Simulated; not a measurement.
# KFeO2: further runs on a relaxed guess, part 2 of 4

The task, for KFeO2: see whether it has a gap, which orbitals make up the states near it and how charge is shared, tighten the relaxation and test it by its phonons.

DFT PBE, scalar-relativistic, plane waves, PAW.

### Step 3. Changed: mp_grid.grid [13, 10, 6], hubbard.sites [{species: Fe, l: d, u_eff: 2.0}], hubbard.double_counting fll

Contents of input.yaml:

```yaml
crystal:
  lattice:
    - [2.7948218238, 0.0, 0.0]
    - [0.0, 4.0158723051, 0.0]
    - [0.0, 0.0, 5.9060461594]
  atoms:
    - { symbol: K, position: [0.5, 0.5, 0.5] }
    - { symbol: Fe, position: [0.0, 0.0, 0.0], spin: 2.64 }
    - { symbol: O, position: [0.5, 0.0, 0.2073369545], spin: 0.14 }
    - { symbol: O, position: [0.5, 0.0, 0.7926630455], spin: 0.14 }
basis:
  ecutwfc: 420
kpoints:
  mp_grid: { grid: [13, 10, 6] }
hamiltonian:
  xc: pbe
  hubbard: { sites: [{ species: Fe, l: d, u_eff: 2.0 }], double_counting: fll }
scf:
  occupations: { method: gaussian, width: 0.1 }
output:
  forces: true
  eigenvalues: true
  stress: true
magnetization:
  spin_polarized: true
```

Launch:

```bash
$ dft run input.yaml --threads 1 --pin off --max-ram 2560MiB --backend cpu --events-out ev --progress --plain --runs-dir out
```

Log:

```text
Warning: RAYON_NUM_THREADS=1 ignored (pool sized by the plan → 1); use --threads N
K: projections on atomic orbitals take those of the free atom [Ne] 3s2 3p6 4s1, of charge +0.00 (hamiltonian.pseudopotentials.projection_atoms); the dataset's partial waves leave at most 2.3e-7 of an orbital's norm unspanned inside its sphere
Fe: projections on atomic orbitals take those of the free atom [Ne] 3s2 3p6 3d6 4s2, of charge +0.00 (hamiltonian.pseudopotentials.projection_atoms); the dataset's partial waves leave at most 1.1e-6 of an orbital's norm unspanned inside its sphere
O: projections on atomic orbitals take those of the free atom [He] 2s2 2p4, of charge +0.00 (hamiltonian.pseudopotentials.projection_atoms); the dataset's partial waves leave at most 1.9e-8 of an orbital's norm unspanned inside its sphere
Engine: dft, x86_64-unknown-linux-gnu
Pseudopotentials: kind: paw
Pseudopotential: K, paw, valence charge 9, recommended cutoff 420 eV (normal), K.paw
Pseudopotential: Fe, paw, valence charge 16, recommended cutoff 420 eV (normal), Fe.paw
Pseudopotential: O, paw, valence charge 6, recommended cutoff 420 eV (normal), O.paw
Functional definition: PBE
  parameter kappa = 0.804
  parameter beta = 0.06672455060314922
  exchange = pbe_x(kappa = kappa, mu = beta*pi^2/3)
  correlation = pbe_c(beta = beta)
Crystal: 4 atoms, lattice volume = 66.287 Å³
Basis set: ecut = 420 eV, 1295 PW (Γ), exchange–correlation on 40×54×80 points (8 copies of the dense FFT grid, shifted against one another)
Bands: 24, of which v1, the nominal top of the filled ones, is band 19 counted from 1 (18 counted from 0)
Symmetry: 8 space group operations
Space group: Pmmm (ITA 47), of the structure as read, at distance tolerance 4.0e-5 Å
Magnetic group: BNS 47.249 (UNI 347), of the structure as read, at distance tolerance 4.0e-5 Å
k-points: 168 of 780
Non-local potential: K, projectors of the file, l = 0: 3, l = 1: 2, l = 2: 2
Non-local potential: Fe, projectors of the file, l = 0: 3, l = 1: 2, l = 2: 3, l = 3: 1
Non-local potential: O, projectors of the file, l = 0: 2, l = 1: 2, l = 2: 1
PAW form: soft (Blöchl's): semilocal exchange-correlation on the pseudo side does not see the compensation charge
PAW one-centre angular grid: K, 110 points (default); XC on 64 Gauss nodes
PAW one-centre angular grid: Fe, 590 points (default); XC on 64 Gauss nodes
PAW one-centre angular grid: O, 110 points (default); XC on 64 Gauss nodes
Initial density: superposition of atomic densities (chi_scale 0.1, normalization cell, long waves kept (reshape's long-wave potential 0.09 eV rms))
Starting moments: Σ|m| = 2.92 μB on 3 of 4 sites
Initial wavefunctions: pseudopotential atomic-orbital guess
Functional: x = pbe(κ = 0.804, μ = 0.2195149727645171), c = pbe(β = 0.06672455060314922)
SCF iter   1: F=—  HF=-7152.847765 eV  |F-HF|=—  |Δ(HF+E_count)|=         —  Δρ=6.66e-2 (↑6.66e-2 ↓6.23e-2)  dr2=8.78e0  dr2_m=2.11e-1  M=2.991 μB ∫|m|=3.017 μB  β_m=1.00  ethr=3.10e-3  ⟨swp⟩=6.8  Hψ=37382  notcnv=0
preconditioner: auto → Kerker (q_TF=auto, 2.476 Å⁻¹)  [metal: Δε(μ)=0.006 eV  Ē_g=11.186 eV  σ=0.100 eV  W_gap=0.03  n_scr=12 (ndim 8)  ℏωp=23.7 eV  f_vac=0.000  D(μ)=2.71/eV (n_scr^D=20)]
spin=Collinear: Kerker preconditioning applied to the charge; magnetization (m = ρ↑ − ρ↓) channel mixes plain (no charge-response kernel on spin).
SCF iter   2: F=—  HF=-7152.178534 eV  |F-HF|=—  |Δ(HF+E_count)|=   6.69e-1  Δρ=4.88e-2 (↑2.92e-2 ↓4.88e-2)  dr2=2.34e0  dr2_m=3.33e-1  M=3.000 μB ∫|m|=3.179 μB  β_m=0.30  ethr=3.10e-3  ⟨swp⟩=3.0  Hψ=20767  notcnv=0  defer=259
SCF iter   3: F=—  HF=-7152.227726 eV  |F-HF|=—  |Δ(HF+E_count)|=   4.92e-2  Δρ=2.95e-2 (↑2.26e-2 ↓2.95e-2)  dr2=1.00e0  dr2_m=1.63e-1  M=3.000 μB ∫|m|=3.159 μB  β_m=0.30  ethr=3.10e-3  ⟨swp⟩=2.0  Hψ=12390  notcnv=0  defer=251
SCF iter   4: F=—  HF=-7152.219468 eV  |F-HF|=—  |Δ(HF+E_count)|=   8.26e-3  Δρ=2.40e-2 (↑2.40e-2 ↓1.28e-2)  dr2=3.46e-1  dr2_m=1.13e-1  M=3.000 μB ∫|m|=3.144 μB  β_m=0.30  ethr=2.72e-3  ⟨swp⟩=2.9  Hψ=16363  notcnv=0  defer=282
SCF iter   5: F=—  HF=-7152.299905 eV  |F-HF|=—  |Δ(HF+E_count)|=   8.04e-2  Δρ=1.82e-2 (↑7.66e-3 ↓1.82e-2)  dr2=2.28e-1  dr2_m=8.51e-2  M=3.000 μB ∫|m|=3.158 μB  β_m=0.30  ethr=9.34e-4  ⟨swp⟩=2.3  Hψ=13752  notcnv=0  defer=320
SCF iter   6: F=—  HF=-7152.353531 eV  |F-HF|=—  |Δ(HF+E_count)|=   5.36e-2  Δρ=9.31e-3 (↑9.31e-3 ↓9.24e-3)  dr2=3.84e-2  dr2_m=3.90e-2  M=3.000 μB ∫|m|=3.141 μB  β_m=0.30  ethr=6.16e-4  ⟨swp⟩=2.7  Hψ=13478  notcnv=0  defer=314
SCF iter   7: F=—  HF=-7152.391254 eV  |F-HF|=—  |Δ(HF+E_count)|=   3.77e-2  Δρ=9.26e-3 (↑9.26e-3 ↓4.27e-3)  dr2=3.19e-2  dr2_m=1.97e-2  M=3.000 μB ∫|m|=3.131 μB  β_m=0.30  ethr=1.04e-4  ⟨swp⟩=2.3  Hψ=14836  notcnv=0  defer=323
SCF iter   8: F=—  HF=-7152.411520 eV  |F-HF|=—  |Δ(HF+E_count)|=   2.03e-2  Δρ=5.41e-3 (↑5.41e-3 ↓3.98e-3)  dr2=6.60e-3  dr2_m=1.18e-2  M=3.000 μB ∫|m|=3.128 μB  β_m=0.30  ethr=8.61e-5  ⟨swp⟩=2.2  Hψ=11359  notcnv=0  defer=328
Mixer restart at iter 8: flushing history
spin-set hold released at iteration 8 (site moments contracting): the magnetisation degrees of freedom join the quasi-Newton model from the next iteration; the mixer history was flushed
SCF iter   9: F=—  HF=-7152.425027 eV  |F-HF|=—  |Δ(HF+E_count)|=   1.35e-2  Δρ=3.87e-3 (↑3.87e-3 ↓3.20e-3)  dr2=5.29e-3  dr2_m=6.64e-3  M=3.000 μB ∫|m|=3.125 μB  β_m=0.65  ethr=1.79e-5  ⟨swp⟩=1.4  Hψ=7871  notcnv=0  defer=328
SCF iter  10: F=—  HF=-7152.442354 eV  |F-HF|=—  |Δ(HF+E_count)|=   1.73e-2  Δρ=7.92e-4 (↑7.21e-4 ↓7.92e-4)  dr2=2.42e-3  dr2_m=6.62e-5  M=3.000 μB ∫|m|=3.116 μB  β_m=0.74  ethr=1.43e-5  ⟨swp⟩=2.0  Hψ=13760  notcnv=0  defer=328
SCF iter  11: F=—  HF=-7152.442560 eV  |F-HF|=—  |Δ(HF+E_count)|=   2.06e-4  Δρ=8.42e-4 (↑7.98e-4 ↓8.42e-4)  dr2=3.16e-3  dr2_m=3.14e-5  M=3.000 μB ∫|m|=3.116 μB  β_m=0.70  ethr=6.54e-6  ⟨swp⟩=2.4  Hψ=13919  notcnv=0  defer=346
SCF iter  12: F=—  HF=-7152.442383 eV  |F-HF|=—  |Δ(HF+E_count)|=   1.77e-4  Δρ=4.30e-4 (↑4.05e-4 ↓4.30e-4)  dr2=8.16e-4  dr2_m=5.44e-6  M=3.000 μB ∫|m|=3.114 μB  β_m=0.76  ethr=6.54e-6  ⟨swp⟩=2.0  Hψ=9877  notcnv=0  defer=346
SCF iter  13: F=—  HF=-7152.442310 eV  |F-HF|=—  |Δ(HF+E_count)|=   7.27e-5  Δρ=2.43e-4 (↑1.26e-4 ↓2.43e-4)  dr2=2.12e-4  dr2_m=6.94e-6  M=3.000 μB ∫|m|=3.113 μB  β_m=0.88  ethr=2.20e-6  ⟨swp⟩=2.0  Hψ=10108  notcnv=0  defer=346
SCF iter  14: F=—  HF=-7152.442278 eV  |F-HF|=—  |Δ(HF+E_count)|=   3.23e-5  Δρ=8.74e-5 (↑8.74e-5 ↓6.56e-5)  dr2=2.07e-5  dr2_m=1.02e-6  M=3.000 μB ∫|m|=3.113 μB  β_m=0.94  ethr=5.72e-7  ⟨swp⟩=2.0  Hψ=10516  notcnv=0  defer=346
SCF iter  15: F=—  HF=-7152.442278 eV  |F-HF|=—  |Δ(HF+E_count)|=   3.76e-7  Δρ=7.00e-5 (↑5.98e-5 ↓7.00e-5)  dr2=9.66e-6  dr2_m=8.65e-8  M=3.000 μB ∫|m|=3.114 μB  β_m=0.97  ethr=5.60e-8  ⟨swp⟩=2.0  Hψ=11264  notcnv=0  defer=346
SCF iter  16: F=—  HF=-7152.442279 eV  |F-HF|=—  |Δ(HF+E_count)|=   2.88e-7  Δρ=2.28e-5 (↑1.68e-5 ↓2.28e-5)  dr2=8.18e-7  dr2_m=1.55e-8  M=3.000 μB ∫|m|=3.114 μB  β_m=0.98  ethr=2.61e-8  ⟨swp⟩=2.0  Hψ=10318  notcnv=0  defer=346
iter 17 met the thresholds in force, and the SCF goes on: an eigenvalue changes by 0.73 meV, over its tolerance of 0.50 meV (output.eigenvalues, Limitations)
SCF iter  17: F=-7152.442279 eV  HF=-7152.442279 eV  |F-HF|=7.32e-9  |Δ(HF+E_count)|=   1.01e-7  Δρ=5.23e-6 (↑3.45e-6 ↓5.23e-6)  dr2=3.01e-8  dr2_m=3.24e-9  M=3.000 μB ∫|m|=3.114 μB  β_m=0.99  ethr=2.70e-10  ⟨swp⟩=6.0  Hψ=33865  notcnv=0
iter 18 met the thresholds in force, and the SCF goes on: an eigenvalue changes by 0.27 meV, over its tolerance of 0.07 meV (output.eigenvalues, Limitations)
SCF iter  18: F=-7152.442279 eV  HF=-7152.442279 eV  |F-HF|=2.84e-9  |Δ(HF+E_count)|=   3.38e-8  Δρ=2.53e-6 (↑1.51e-6 ↓2.53e-6)  dr2=6.10e-9  dr2_m=6.40e-10  M=3.000 μB ∫|m|=3.114 μB  β_m=1.00  ethr=8.14e-11  ⟨swp⟩=2.1  Hψ=26424  notcnv=0
Mixer restart at iter 18: flushing history
SCF iter  19: F=-7152.442279 eV  HF=-7152.442279 eV  |F-HF|=1.31e-7  |Δ(HF+E_count)|=   2.12e-8  Δρ=7.94e-6 (↑6.90e-6 ↓7.94e-6)  dr2=1.35e-7  dr2_m=6.90e-10  M=3.000 μB ∫|m|=3.114 μB  β_m=1.00  ethr=1.65e-11  ⟨swp⟩=2.0  Hψ=13906  notcnv=0  κ⁻¹=1.0e0(r=1)
SCF iter  20: F=-7152.442279 eV  HF=-7152.442279 eV  |F-HF|=1.63e-9  |Δ(HF+E_count)|=   1.94e-8  Δρ=1.36e-6 (↑8.55e-7 ↓1.36e-6)  dr2=2.06e-9  dr2_m=1.94e-10  M=3.000 μB ∫|m|=3.114 μB  ethr=1.65e-11  ⟨swp⟩=1.8  Hψ=24760  notcnv=0
SCF 1 converged in 20 iterations: F = -7152.442279 eV  dr2 = 2.06e-9
the search or the solves at the SCF's close seem to have found levels that the self-consistency loop had missed (the run counts 2). By its estimate they hold under 1e-12 electrons; where the run keeps them, the occupations were computed again with them
SCF converged after 20 iterations
an eigenvalue changed by more than its tolerance at an iteration that met the thresholds in force, so the SCF went on 2 times, its first undamped step at iteration 18: the last check found none over its tolerance
Magnetization: 3.0000 μB (20.0000 up, 17.0000 down)
Absolute magnetization: 3.1191 μB (∫|ρ↑−ρ↓|, with the PAW one-centre terms)
Spin contamination: 0.0330 ħ² per cell (⟨S²⟩ above its minimum at these occupations)
Per-site moments (μB) at R_I (Å): [(0.003538630010087988, 1.0928880386761946), (2.4924913292982596, 0.7664355949582564), (0.07077749313153711, 0.7664355949582564), (0.07077749313153701, 0.7664355949582564)]
Free energy (F): -7152.442279 eV
Harris-Foulkes:  -7152.442279 eV  (|F-HF|=1.63e-9)
Internal energy: -7152.442279 eV  (E = F + TS)
E sigma→0 (E₀):  -7152.442279 eV
Fermi energy:    6.654553 eV
--- Per-component energies (eV) ---
  E_band       = -535.075535
  E_kinetic    = 946.995655
  E_local      = -5099.045937  (includes V_loc(G=0)·N_el)
  E_nonlocal   = 328.958909
  E_hartree    = 2095.123761
  E_xc         = -399.026487
  E_vxc        = -502.694877  (∫ρ·V_xc dr)
  E_hubbard    = 0.968049  (on-site DFT+U / exact-exchange correction)
  E_vhub       = -4.243975  (the Hubbard potential's part of the band-sum identity)
  E_paw        = -2462.486683  (= ΣΔE_a)
  E_vpaw       = -395.300688  (= ΣTr[D̂ρ^β])
  E_aug_tail   = 0.005591  (compensation charges beyond the density's cutoff)
  E_ewald      = -2563.935137
  E_smearing   = -0.000000  (= −TS)
  E_closure    = -0.000000  (closes the sum)
  Σ components = -7152.442279   (vs F -7152.442279, Δ=0.00e0)
--- Forces (eV/Å), atoms counted from 1 ---
  atom   1  K     -0.00000000     0.00000000     0.00000000
  atom   2  Fe     0.00000000     0.00000000     0.00000000
  atom   3  O      0.00000000     0.00000000     0.23325501
  atom   4  O      0.00000000     0.00000000    -0.23325501
  max |Σ_I F_I| component: 2.76e-30 eV/Å
--- Stress (GPa, compression-positive) ---
        2.256147       0.000000       0.000000
        0.000000       0.018180       0.000000
        0.000000       0.000000       1.651901
  P = ⅓ Tr σ = 1.3087 GPa (13.087 kbar)
--- Band table (eV; the first three rows and the last of 336) ---
  k-point 0 ↑: bands = ["-83.0741", "-49.4830", "-49.4248", "-48.2977", "-24.0020", "-12.3176", "-11.2011", "-7.2524", "-7.1857", "-6.4028", "-0.6762", "0.5454", "1.2346", "2.7094", "3.0272", "3.1461", "4.0178", "4.2488", "4.6264", "5.2251", "8.6697", "9.0685", "11.4044", "12.6648"]
  k-point 1 ↑: bands = ["-83.0741", "-49.4831", "-49.4248", "-48.2977", "-24.0019", "-12.3284", "-11.1832", "-7.2525", "-7.2038", "-6.4028", "-0.6208", "0.5457", "1.2567", "2.7094", "3.0473", "3.0775", "3.9958", "4.2496", "4.5053", "5.2868", "8.6678", "9.2533", "11.3061", "12.5134"]
  k-point 2 ↑: bands = ["-83.0741", "-49.4831", "-49.4248", "-48.2977", "-24.0018", "-12.3492", "-11.1481", "-7.2527", "-7.2400", "-6.4029", "-0.5054", "0.5458", "1.3045", "2.7095", "2.9447", "3.1036", "3.8734", "4.2514", "4.3370", "5.4028", "8.6634", "9.7083", "10.9276", "12.2800"]
  k-point 167 ↓: bands = ["-79.7986", "-46.3171", "-46.2287", "-45.1699", "-23.5495", "-11.1797", "-11.1432", "-8.7060", "-6.9901", "-6.8859", "0.7841", "2.1059", "2.7647", "2.9431", "3.0974", "4.3038", "5.9100", "7.5966", "8.0039", "8.8304", "9.4051", "10.0481", "11.1956", "14.3795"]
Occupation matrices written to <dir>
```

Run time: 93 s. Hardware: 1 thread of Intel Xeon Platinum 8259CL at 2.50GHz (Skylake/Cascade Lake), shared host; peak memory 0.84 GiB.

| run | ending | energy change | pressure (GPa) | gap (eV) | abs. moment (μB) | force (eV/Å) | cycles | time |
| --- | --- | --- | --- | --- | --- | --- | --- | --- |
| step 2 | converged | 0 | 0.0 | 0.00 | 3.09 | 0.00 | - | 2.9 min |
| variant | converged | +257.1 meV/atom (U changed: no physical gain or loss) | 1.3 | 1.39 | 3.12 | 0.23 | 20 | 93 s |

Changing the k-point mesh and Hubbard U moves the energy by +257.1 meV/atom, and the pressure goes from 0.0 to 1.3 GPa, a gap of 1.39 eV opens on the mesh and the largest force goes from 0.00 to 0.23 eV/Å. The U term adds an energy of its own, so the shift says nothing about which run is better. A gap read on a mesh depends on which points the mesh holds, and a coarse mesh shifts the density too.

(Continued in part 3 of 4.)
